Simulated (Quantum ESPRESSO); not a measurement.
## InAg under changes of volume

One of the cells (20.797 Å³/atom); the others are scaled copies at fixed shape and fractional positions:

```
In Ag
1.0
     3.46479    0.00000    0.00000
     0.00000    3.46479    0.00000
     0.00000    0.00000    3.46479
In Ag
1 1
Direct
  0.50000 0.50000 0.50000
  0.00000 0.00000 0.00000
```

The cell comes from a database or a generator and needn't be the stable form of this composition.

```yaml
Program: Quantum ESPRESSO 7.5
Functional: LDA
Potentials_or_basis: GBRV 1.5 LDA
Cutoff: 762 eV
Density_cutoff: 6095 eV
k_mesh: 8 × 8 × 8
Occupations: fermi-dirac, width 0.05 eV
Spin: no spin polarisation
```

| volume (Å³/atom) | energy over the lowest point (meV/atom) | pressure (GPa) |
| --- | --- | --- |
| 19.549 | 0.00 | -1.9 |
| 19.965 | 5.87 | -3.4 |
| 20.381 | 15.49 | -4.7 |
| 20.797 | ? | ? |
| 21.213 | 43.56 | -6.7 |
| 21.629 | 61.21 | -7.5 |
| 22.045 | 80.73 | -8.2 |

Task: What does the run at 20.797 Å³/atom give?

Result: Energy over the lowest point 28.17 meV/atom; pressure -5.8 GPa.

Worked out: A Birch-Murnaghan fit of order 3 (a polynomial in V^(-2/3)) to the other rows has its minimum at 19.20 Å³/atom, just outside them, with B0 = V·E''(V) = 87 GPa and B' = 6.2. It gives 28.19 meV/atom at 20.797 Å³/atom, against the run's 28.17, and -dE/dV = -5.4 GPa, against -5.8.

Energies are extrapolated to zero smearing.

Timing: 7 timed runs behind this (LDA single point; inputs of 2 atoms) took 14 to 16 s of wall time each (median 15 s), on 2 MPI ranks of Arm Neoverse V1. Launch command: `OMP_NUM_THREADS=1 mpirun -n 2 pw.x -nk 2 -in pw.in > pw.out`. The hosts were shared with other jobs.
